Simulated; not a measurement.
**C₄H₂F₂Zr: one molecule under many settings**

Aim: run C₄H₂F₂Zr under a spread of inputs, and see what each costs and gives.

Computed with an electronic-structure code, Gaussian basis. Level: the settings change from run to run.

1 further run of the same task is left out (for a known fault of the program). Runs told in other sessions of the task aren't counted.

## 1. The relaxed structure

The geometry comes from an earlier relaxation with PBE0-D4 in a triple-zeta def2 set; it is a stationary point, not always the lowest conformer. Zr takes a core potential in def2 sets; no spin-orbit term is included.

SMILES `C#[C][Zr]([F])([F])[C]#C`, 9 atoms, charge 0, spin multiplicity 1.

Atoms are counted from 1 here; the program's logs count them from 0.

Bond lengths: C1–C2 1.215 Å, C1–H8 1.068 Å, C2–Zr3 2.174 Å, Zr3–F4 1.887 Å, Zr3–F5 1.887 Å, Zr3–C6 2.174 Å, C6–C7 1.215 Å, C7–H9 1.068 Å. Angles: C2–C1–H8 179.9°, C1–C2–Zr3 179.5°, C2–Zr3–F4 109.4°, C2–Zr3–F5 109.4°, C2–Zr3–C6 109.0°, F4–Zr3–F5 110.1°, F4–Zr3–C6 109.4°, F5–Zr3–C6 109.4°, Zr3–C6–C7 179.4°, C6–C7–H9 179.9°.

## 2. r2SCAN0/def2-mTZVP

Options: D3(BJ) with three-body dispersion.

Input file in.yaml:

```yaml
crystal:
  periodic: [false, false, false]
  atoms:
    - {symbol: C, position_ang: [1.158323, -2.529046, 0.827572]}
    - {symbol: C, position_ang: [0.831202, -1.567878, 0.159647]}
    - {symbol: Zr, position_ang: [0.236338, 0.158888, -1.019154]}
    - {symbol: F, position_ang: [-0.820717, -0.409545, -2.475146]}
    - {symbol: F, position_ang: [1.776215, 1.051655, -1.645369]}
    - {symbol: C, position_ang: [-0.922034, 1.507051, 0.232167]}
    - {symbol: C, position_ang: [-1.568380, 2.253460, 0.940750]}
    - {symbol: H, position_ang: [1.445044, -3.372822, 1.415334]}
    - {symbol: H, position_ang: [-2.135992, 2.908256, 1.564199]}
basis:
  gaussian: {orbitals: def2-mTZVP}
hamiltonian: {xc: {name: r2SCAN0}, dispersion: d3bjatm}
```

Launch:

```sh
> dft run in.yaml --threads 4 --pin off --events-out ev --progress --plain --max-ram 11315MiB
```

Log:

```text
Functional definition: r2SCAN0
  name "r2SCAN0"
  cite "Bursch, Neugebauer, Ehlert & Grimme, J. Chem. Phys. 156, 134105 (2022) doi:10.1063/5.0086040"
  cite "Furness, Kaplan, Ning, Perdew & Sun, J. Phys. Chem. Lett. 11, 8208 (2020) doi:10.1021/acs.jpclett.0c02405"
  cite "Furness, Kaplan, Ning, Perdew & Sun, J. Phys. Chem. Lett. 11, 9248 (2020) doi:10.1021/acs.jpclett.0c03077"
  parent r2scan
  parameter a = 0.25
  parameter k0 = 0.174
  parameter k1 = 0.065
  parameter a1 = 4.9479
  exchange = (1 - a)*r2scan_x(k0 = k0, k1 = k1, a1 = a1) + a*exact_x
  correlation = r2scan_c
1494 factors; their error is unknown
mean field evaluation 1: about -10879.7070 eV, gradient 7.9e1 eV
mean field evaluation 2: about -10832.8629 eV, gradient 1.7e2 eV
mean field evaluation 4: about -10891.3332 eV, gradient 2.3e1 eV
mean field evaluation 8: about -10892.6190 eV, gradient 1.8e-1 eV
mean field evaluation 16: about -10892.6586 eV, gradient 9.7e-4 eV
mean field -10892.65863127 eV, -400.2978213899 hartree, gradient 2.8e-5 eV, S^2 0.000000; 0 other end points of the search recorded, 0 dependent functions left out
reference -10892.65864552 eV, -400.2978219135 hartree; 28, 28 occupied and 125, 125 virtual orbitals, 1494 factors
Total energy: -10892.72940362 eV, -400.3004222257 hartree
```

It took 3.7 s on 4 threads of Arm Neoverse V2, shared host.

## 3. wB97X/def2-SVP

Options: charge +1, multiplicity 2, restricted open-shell orbitals.

in.yaml, as its differences from that of step 2:

```diff
@@ -13,3 +13,6 @@
 basis:
-  gaussian: {orbitals: def2-mTZVP}
-hamiltonian: {xc: {name: r2SCAN0}, dispersion: d3bjatm}
+  gaussian: {orbitals: def2-SVP}
+total_charge: 1
+magnetization: {spin_polarized: false, initial_magnetization: 1}
+hamiltonian: {xc: {name: wB97X}}
+output: {forces: true}
```

The command is unchanged.

Log, shortened:

```text
Functional definition: wB97X
  name "wB97X"
  cite "Chai & Head-Gordon, J. Chem. Phys. 128, 084106 (2008) doi:10.1063/1.2834918"
  cite "Becke, J. Chem. Phys. 107, 8554 (1997) doi:10.1063/1.475007"
[...]
  # The coefficients of nought are those of the uniform gas.
[...]
      + exact_x_lr(omega)
[...]
      + integral(e_c_pw_opposite_spin*poly(b97_u_opposite, 1, cos1, cos2, cos3, cos4))
1268 factors; integrals over basis functions are off by at most 1.1e-3 eV
292 factors; integrals over basis functions are off by at most 9.1e-6 eV
[...]
mean field -10875.04800317 eV, -399.6506427443 hartree, gradient 3.9e-7 eV, S^2 0.750000; 6 other end points of the search recorded, 0 dependent functions left out
[...]
reference -10875.04793451 eV, -399.6506402209 hartree; 28, 27 occupied and 97, 98 virtual orbitals, 1268 factors
Total energy: -10875.04793451 eV, -399.6506402209 hartree
Atom 0 at     1.158323    -2.529046     0.827572 Å, force     0.196159    -0.580234     0.407464 eV/Å
Atom 1 at     0.831202    -1.567878     0.159647 Å, force    -0.655894     1.615686    -0.791744 eV/Å
Atom 2 at     0.236338     0.158888    -1.019154 Å, force     1.974055    -2.172061    -2.353280 eV/Å
Atom 3 at    -0.820717    -0.409545    -2.475146 Å, force     0.215130     0.287096     0.564623 eV/Å
Atom 4 at     1.776215     1.051655    -1.645369 Å, force    -0.570207    -0.154820     0.313710 eV/Å
Atom 5 at    -0.922034     1.507051     0.232167 Å, force     1.244419    -1.493433    -1.265079 eV/Å
Atom 6 at    -1.568380     2.253460     0.940750 Å, force    -2.112565     2.438736     2.317409 eV/Å
Atom 7 at     1.445044    -3.372822     1.415334 Å, force     0.159475    -0.460268     0.311097 eV/Å
Atom 8 at    -2.135992     2.908256     1.564199 Å, force    -0.450574     0.519298     0.495799 eV/Å
Dipole moment:    -0.930974     0.835026     1.443050 e Å
```

Wall time 54 s (4 threads of Arm Neoverse V2, shared host); peak memory 0.72 GiB.

Largest force 3.972 eV/Å.

## 4. wPBEh/def2-TZVP

in.yaml, as its differences from that of step 3:

```diff
@@ -13,6 +13,4 @@
 basis:
-  gaussian: {orbitals: def2-SVP}
-total_charge: 1
-magnetization: {spin_polarized: false, initial_magnetization: 1}
-hamiltonian: {xc: {name: wB97X}}
+  gaussian: {orbitals: def2-TZVP}
+hamiltonian: {xc: {name: wPBEh}}
 output: {forces: true}
```

Same command.

Log, shortened:

```text
Functional definition: wPBEh
  name "wPBEh"
  cite "Heyd, Scuseria & Ernzerhof, J. Chem. Phys. 118, 8207 (2003) doi:10.1063/1.1564060"
  cite "Krukau, Vydrov, Izmaylov & Scuseria, J. Chem. Phys. 125, 224106 (2006) doi:10.1063/1.2404663"
  cite "Heyd & Scuseria, J. Chem. Phys. 120, 7274 (2004) doi:10.1063/1.1668634"
  cite "Ernzerhof & Perdew, J. Chem. Phys. 109, 3313 (1998) doi:10.1063/1.476928"
  cite "Perdew, Burke & Ernzerhof, Phys. Rev. Lett. 77, 3865 (1996) doi:10.1103/PhysRevLett.77.3865"
  parent pbe
[...]
1519 factors; their error is unknown
108 factors; integrals over basis functions are off by at most 1.6e-6 eV
[...]
mean field -10890.21310480 eV, -400.2079499499 hartree, gradient 3.7e-5 eV, S^2 0.000000; 0 other end points of the search recorded, 0 dependent functions left out
[...]
reference -10890.21317448 eV, -400.2079525106 hartree; 28, 28 occupied and 210, 210 virtual orbitals, 1519 factors
Total energy: -10890.21317448 eV, -400.2079525106 hartree
Atom 0 at     1.158323    -2.529046     0.827572 Å, force     0.004097    -0.010291     0.005387 eV/Å
Atom 1 at     0.831202    -1.567878     0.159647 Å, force     0.013757    -0.038992     0.025395 eV/Å
Atom 2 at     0.236338     0.158888    -1.019154 Å, force    -0.011114    -0.007411     0.047894 eV/Å
Atom 3 at    -0.820717    -0.409545    -2.475146 Å, force    -0.048658    -0.026108    -0.067496 eV/Å
Atom 4 at     1.776215     1.051655    -1.645369 Å, force     0.071063     0.041204    -0.029226 eV/Å
Atom 5 at    -0.922034     1.507051     0.232167 Å, force    -0.025986     0.030756     0.027219 eV/Å
Atom 6 at    -1.568380     2.253460     0.940750 Å, force    -0.006612     0.008445     0.005723 eV/Å
Atom 7 at     1.445044    -3.372822     1.415334 Å, force    -0.003808     0.010906    -0.007193 eV/Å
Atom 8 at    -2.135992     2.908256     1.564199 Å, force     0.007261    -0.008508    -0.007704 eV/Å
Dipole moment:    -0.086206    -0.057975     0.371724 e Å
```

It took 4.9 s on 4 threads of Arm Neoverse V2, shared host; peak memory 0.72 GiB.

Largest force 0.087 eV/Å, dipole 1.85 D.

## 5. r2SCAN50/def2-TZVP

Options: high accuracy.

in.yaml, as its differences from that of step 4:

```diff
@@ -14,3 +14,4 @@
   gaussian: {orbitals: def2-TZVP}
-hamiltonian: {xc: {name: wPBEh}}
+hamiltonian: {xc: {name: r2SCAN50}}
+accuracy: high
 output: {forces: true}
```

Same command.

Log, shortened:

```text
Functional definition: r2SCAN50
  name "r2SCAN50"
  cite "Bursch, Neugebauer, Ehlert & Grimme, J. Chem. Phys. 156, 134105 (2022) doi:10.1063/5.0086040"
  cite "Furness, Kaplan, Ning, Perdew & Sun, J. Phys. Chem. Lett. 11, 8208 (2020) doi:10.1021/acs.jpclett.0c02405"
  cite "Furness, Kaplan, Ning, Perdew & Sun, J. Phys. Chem. Lett. 11, 9248 (2020) doi:10.1021/acs.jpclett.0c03077"
  parent r2scan
[...]
3920 factors; integrals over basis functions are off by at most 1.8e-7 eV
[...]
mean field -10891.12637327 eV, -400.2415119472 hartree, gradient 6.0e-8 eV, S^2 0.000000; 0 other end points of the search recorded, 0 dependent functions left out
[...]
reference -10891.12637450 eV, -400.2415119924 hartree; 28, 28 occupied and 210, 210 virtual orbitals, 3920 factors
Total energy: -10891.12637450 eV, -400.2415119924 hartree
Atom 0 at     1.158323    -2.529046     0.827572 Å, force    -0.259128     0.757924    -0.522924 eV/Å
Atom 1 at     0.831202    -1.567878     0.159647 Å, force     0.332815    -0.973506     0.671608 eV/Å
Atom 2 at     0.236338     0.158888    -1.019154 Å, force     0.085475     0.057465    -0.368674 eV/Å
Atom 3 at    -0.820717    -0.409545    -2.475146 Å, force     0.227232     0.122366     0.307762 eV/Å
Atom 4 at     1.776215     1.051655    -1.645369 Å, force    -0.328789    -0.190538     0.130116 eV/Å
Atom 5 at    -0.922034     1.507051     0.232167 Å, force    -0.653946     0.757441     0.713001 eV/Å
Atom 6 at    -1.568380     2.253460     0.940750 Å, force     0.509194    -0.589862    -0.555106 eV/Å
Atom 7 at     1.445044    -3.372822     1.415334 Å, force    -0.087488     0.259245    -0.182390 eV/Å
Atom 8 at    -2.135992     2.908256     1.564199 Å, force     0.174634    -0.200535    -0.193393 eV/Å
Dipole moment:    -0.093460    -0.062851     0.403012 e Å
```

It took 28 s on 4 threads of Arm Neoverse V2, shared host; peak memory 1.6 GiB.

Largest force 1.229 eV/Å, dipole 2.01 D.

## 6. PBE0-DH/def2-TZVPD

in.yaml, as its differences from that of step 5:

```diff
@@ -13,5 +13,4 @@
 basis:
-  gaussian: {orbitals: def2-TZVP}
-hamiltonian: {xc: {name: r2SCAN50}}
-accuracy: high
+  gaussian: {orbitals: def2-TZVPD}
+hamiltonian: {xc: {name: PBE0-DH}}
 output: {forces: true}
```

Same command.

Log, shortened:

```text
Functional definition: PBE0-DH
  name "PBE0-DH"
  cite "Brémond & Adamo, J. Chem. Phys. 135, 024106 (2011) doi:10.1063/1.3604569"
  cite "Perdew, Burke & Ernzerhof, Phys. Rev. Lett. 77, 3865 (1996) doi:10.1103/PhysRevLett.77.3865"
[...]
1948 factors; integrals over basis functions are off by at most 6.0e-4 eV
[...]
mean field -10882.44679852 eV, -399.9225434582 hartree, gradient 4.1e-6 eV, S^2 0.000000; 0 other end points of the search recorded, 0 dependent functions left out
6 core orbitals not correlated: weight in the atoms' cores, before any rotation towards them, 1.000 or more for the frozen orbitals, at most 0.000 for the correlated occupied ones
reference -10882.44683419 eV, -399.9225447690 hartree; 22, 22 occupied and 258, 258 virtual orbitals, 1948 factors
second order -47.64711937 eV of doubles, -0.00000000 eV of singles
[...]
Total energy: -10888.40272411 eV, -400.1414196865 hartree
Atom 0 at     1.158323    -2.529046     0.827572 Å, force    -0.000549     0.006443    -0.009520 eV/Å
Atom 1 at     0.831202    -1.567878     0.159647 Å, force     0.029789    -0.088766     0.062775 eV/Å
Atom 2 at     0.236338     0.158888    -1.019154 Å, force     0.015640     0.010561    -0.067489 eV/Å
Atom 3 at    -0.820717    -0.409545    -2.475146 Å, force     0.039777     0.021428     0.055115 eV/Å
Atom 4 at     1.776215     1.051655    -1.645369 Å, force    -0.058110    -0.033698     0.023854 eV/Å
Atom 5 at    -0.922034     1.507051     0.232167 Å, force    -0.059847     0.068520     0.066709 eV/Å
Atom 6 at    -1.568380     2.253460     0.940750 Å, force     0.005107    -0.003535    -0.009866 eV/Å
Atom 7 at     1.445044    -3.372822     1.415334 Å, force    -0.029929     0.086745    -0.058924 eV/Å
Atom 8 at    -2.135992     2.908256     1.564199 Å, force     0.058122    -0.067700    -0.062655 eV/Å
Dipole moment:    -0.083845    -0.056388     0.361548 e Å
```

Run time: 29 s. Hardware: 4 threads of Arm Neoverse V2, shared host; peak memory 1.1 GiB.

Largest force 0.113 eV/Å, dipole 1.80 D.

## 7. B2PLYP/def2-mTZVPP

Options: atoms shaken by 0.15 Å, a grid of angular degree 23.

Input file in.yaml:

```yaml
crystal:
  periodic: [false, false, false]
  atoms:
    - {symbol: C, position_ang: [1.269505, -2.346368, 0.834179]}
    - {symbol: C, position_ang: [1.005379, -1.536941, 0.071527]}
    - {symbol: Zr, position_ang: [0.058669, 0.173104, -0.897632]}
    - {symbol: F, position_ang: [-0.940291, -0.373623, -2.264975]}
    - {symbol: F, position_ang: [1.720818, 1.068446, -1.593952]}
    - {symbol: C, position_ang: [-0.939721, 1.556654, 0.214222]}
    - {symbol: C, position_ang: [-1.628140, 2.301978, 0.893649]}
    - {symbol: H, position_ang: [1.785246, -3.277085, 1.413514]}
    - {symbol: H, position_ang: [-1.842968, 2.811317, 1.658830]}
basis:
  gaussian: {orbitals: def2-mTZVPP, final_grid: {core_spheres: 8, valence_spheres: 7, degree: 23}}
hamiltonian: {xc: {name: B2PLYP}}
output: {forces: true}
```

Same command.

Log, shortened:

```text
Functional definition: B2PLYP
  name "B2PLYP"
  cite "Grimme, J. Chem. Phys. 124, 034108 (2006) doi:10.1063/1.2148954"
  cite "Becke, Phys. Rev. A 38, 3098 (1988) doi:10.1103/PhysRevA.38.3098"
  cite "Lee, Yang & Parr, Phys. Rev. B 37, 785 (1988) doi:10.1103/PhysRevB.37.785"
[...]
1601 factors; integrals over basis functions are off by at most 7.2e-4 eV
[...]
mean field -10876.22174867 eV, -399.6937770956 hartree, gradient 9.6e-6 eV, S^2 0.000000; 0 other end points of the search recorded, 0 dependent functions left out
6 core orbitals not correlated: weight in the atoms' cores, before any rotation towards them, 1.000 or more for the frozen orbitals, at most 0.000 for the correlated occupied ones
reference -10876.22194818 eV, -399.6937844275 hartree; 22, 22 occupied and 139, 139 virtual orbitals, 1601 factors
second order -40.86728848 eV of doubles, -0.00000000 eV of singles
[...]
Total energy: -10887.25611607 eV, -400.0992826182 hartree
Atom 0 at     1.269505    -2.346368     0.834179 Å, force     4.620837   -10.325108     7.957993 eV/Å
Atom 1 at     1.005379    -1.536941     0.071527 Å, force    -2.965346     6.867899    -5.797171 eV/Å
Atom 2 at     0.058669     0.173104    -0.897632 Å, force     6.358565     0.404817     0.472653 eV/Å
Atom 3 at    -0.940291    -0.373623    -2.264975 Å, force    -2.774800    -1.452390    -3.555321 eV/Å
Atom 4 at     1.720818     1.068446    -1.593952 Å, force    -1.584892    -0.617218     0.480086 eV/Å
Atom 5 at    -0.939721     1.556654     0.214222 Å, force    -1.827285     1.657673     1.261047 eV/Å
Atom 6 at    -1.628140     2.301978     0.893649 Å, force     2.373892    -3.663864    -4.506361 eV/Å
Atom 7 at     1.785246    -3.277085     1.413514 Å, force    -1.902922     3.075963    -1.613470 eV/Å
Atom 8 at    -1.842968     2.811317     1.658830 Å, force    -2.298048     4.052228     5.300543 eV/Å
Dipole moment:    -0.412291    -0.077488     0.480425 e Å
```

Wall time 7.5 s (4 threads of Arm Neoverse V2, shared host); peak memory 0.61 GiB.

Largest force 13.831 eV/Å, dipole 3.06 D.

## 8. RPBE/x2c-TZVPPall

Input file in.yaml:

```yaml
crystal:
  periodic: [false, false, false]
  atoms:
    - {symbol: C, position_ang: [1.158323, -2.529046, 0.827572]}
    - {symbol: C, position_ang: [0.831202, -1.567878, 0.159647]}
    - {symbol: Zr, position_ang: [0.236338, 0.158888, -1.019154]}
    - {symbol: F, position_ang: [-0.820717, -0.409545, -2.475146]}
    - {symbol: F, position_ang: [1.776215, 1.051655, -1.645369]}
    - {symbol: C, position_ang: [-0.922034, 1.507051, 0.232167]}
    - {symbol: C, position_ang: [-1.568380, 2.253460, 0.940750]}
    - {symbol: H, position_ang: [1.445044, -3.372822, 1.415334]}
    - {symbol: H, position_ang: [-2.135992, 2.908256, 1.564199]}
basis:
  gaussian: {orbitals: x2c-TZVPPall}
hamiltonian: {xc: {name: RPBE}}
```

Launched as before.

Log:

```text
Functional definition: RPBE
  name "RPBE"
  cite "Hammer, Hansen & Nørskov, Phys. Rev. B 59, 7413 (1999) doi:10.1103/PhysRevB.59.7413"
  cite "Perdew, Burke & Ernzerhof, Phys. Rev. Lett. 77, 3865 (1996) doi:10.1103/PhysRevLett.77.3865"
  parameter kappa = 0.804
  parameter beta = 0.06672455060314922
  exchange = rpbe_x(kappa = kappa, mu = beta*pi^2/3)
  correlation = pbe_c(beta = beta)
1689 factors; their error is unknown
mean field evaluation 1: about -107523.1363 eV, gradient 9.2e1 eV
mean field evaluation 2: about -107325.5077 eV, gradient 3.1e2 eV
mean field evaluation 4: about -107531.1758 eV, gradient 6.1e1 eV
mean field evaluation 8: about -107541.5448 eV, gradient 2.3e-1 eV
mean field evaluation 16: about -107541.5245 eV, gradient 4.5e-3 eV
mean field -107541.52452116 eV, -3952.0781318893 hartree, gradient 3.0e-5 eV, S^2 0.000000; 0 other end points of the search recorded, 0 dependent functions left out
reference -107541.52459830 eV, -3952.0781347242 hartree; 42, 42 occupied and 251, 251 virtual orbitals, 1689 factors
Total energy: -107541.52459830 eV, -3952.0781347242 hartree
Relativity: scalar
```

Run time: 4.1 s. Hardware: 4 threads of Arm Neoverse V2, shared host.

## 9. wB97X-V/def2-mTZVPP

This run has charge -1, multiplicity 2, high accuracy, the search for lower states set to light.

in.yaml, as its differences from that of step 8:

```diff
@@ -13,3 +13,8 @@
 basis:
-  gaussian: {orbitals: x2c-TZVPPall}
-hamiltonian: {xc: {name: RPBE}}
+  gaussian: {orbitals: def2-mTZVPP}
+total_charge: -1
+magnetization: {spin_polarized: true, initial_magnetization: 1}
+hamiltonian: {xc: {name: wB97X-V}}
+accuracy: high
+scf: {lower_state_search: light}
+output: {forces: true}
```

The command is unchanged.

Log, shortened:

```text
Functional definition: wB97X-V
  name "wB97X-V"
  cite "Mardirossian & Head-Gordon, Phys. Chem. Chem. Phys. 16, 9904 (2014) doi:10.1039/C3CP54374A"
  cite "Becke, J. Chem. Phys. 107, 8554 (1997) doi:10.1063/1.475007"
  cite "Vydrov & Van Voorhis, J. Chem. Phys. 133, 244103 (2010) doi:10.1063/1.3521275"
[...]
      + integral(e_c_pw_opposite_spin*poly(b97_u_opposite, cos0, cos1)) + vv10(b, c)
3291 factors; integrals over basis functions are off by at most 6.2e-8 eV
587 factors; integrals over basis functions are off by at most 2.3e-9 eV
[...]
mean field -10896.31189550 eV, -400.4320763741 hartree, gradient 9.2e-8 eV, S^2 0.761694; 6 other end points of the search recorded, 0 dependent functions left out
[...]
reference -10896.31189522 eV, -400.4320763640 hartree; 29, 28 occupied and 138, 139 virtual orbitals, 3291 factors
Total energy: -10896.31189522 eV, -400.4320763640 hartree
Atom 0 at     1.158323    -2.529046     0.827572 Å, force     0.391442    -0.968553     0.479920 eV/Å
Atom 1 at     0.831202    -1.567878     0.159647 Å, force    -0.191771     0.115443     0.397235 eV/Å
Atom 2 at     0.236338     0.158888    -1.019154 Å, force    -0.078983    -0.052937     0.340693 eV/Å
Atom 3 at    -0.820717    -0.409545    -2.475146 Å, force    -1.492829    -0.813245    -1.609628 eV/Å
Atom 4 at     1.776215     1.051655    -1.645369 Å, force     1.981827     1.141751    -0.499378 eV/Å
Atom 5 at    -0.922034     1.507051     0.232167 Å, force     0.009495    -0.237826     0.389059 eV/Å
Atom 6 at    -1.568380     2.253460     0.940750 Å, force    -0.623782     0.812197     0.521991 eV/Å
Atom 7 at     1.445044    -3.372822     1.415334 Å, force     0.000874     0.004075    -0.009865 eV/Å
Atom 8 at    -2.135992     2.908256     1.564199 Å, force     0.003727    -0.000906    -0.010028 eV/Å
Dipole moment:     0.067538     0.045329    -0.291265 e Å
```

It took 2.4 min on 4 threads of Arm Neoverse V2, shared host; peak memory 1.9 GiB.

Largest force 2.341 eV/Å, ⟨S²⟩ 0.762.

## 10. The runs in one table

| level | charge | multiplicity | geometry | functions | energy (eV) | time |
| --- | --- | --- | --- | --- | --- | --- |
| r2SCAN0/def2-mTZVP | 0 | 1 | relaxed | 153 | -10892.729 | 3.7 s |
| wB97X/def2-SVP | 1 | 2 | relaxed | 125 | -10875.048 | 54 s |
| wPBEh/def2-TZVP | 0 | 1 | relaxed | 238 | -10890.213 | 4.9 s |
| r2SCAN50/def2-TZVP | 0 | 1 | relaxed | 238 | -10891.126 | 28 s |
| PBE0-DH/def2-TZVPD | 0 | 1 | relaxed | 286 | -10888.403 | 29 s |
| B2PLYP/def2-mTZVPP | 0 | 1 | shaken | 167 | -10887.256 | 7.5 s |
| RPBE/x2c-TZVPPall | 0 | 1 | relaxed | 293 | -107541.525 | 4.1 s |
| wB97X-V/def2-mTZVPP | -1 | 2 | relaxed | 167 | -10896.312 | 2.4 min |

## 11. What came out

| quantity | value |
| --- | --- |
| runs | 8 |
| quickest | r2SCAN0/def2-mTZVP, 3.7 s |
| slowest | wB97X-V/def2-mTZVPP, 2.4 min |
| spread of total energies, same state and geometry | 96653.1 eV |
| dipole, same state and geometry | 1.80 to 2.01 D |

What this shows: Run time spans a factor of 39, from r2SCAN0/def2-mTZVP to wB97X-V/def2-mTZVPP. The jobs differ in tasks and options as well as level. Total energies at one charge and spin differ by 96653 eV between levels, so only differences within one level mean anything. Some of these runs are scalar-relativistic and others not, which shifts the totals of all-electron atoms past neon by several eV an atom and more; core potentials, where a basis has them, take the core out of the total altogether. At the PBE0-D4/def2-TZVP geometry and in the same state, the sound runs without point charges leave forces up to 1.23 eV/Å (r2SCAN50/def2-TZVP), against 13.8 eV/Å where the atoms were moved. At that geometry and state the dipole changes by 11 % between the lowest and highest value.
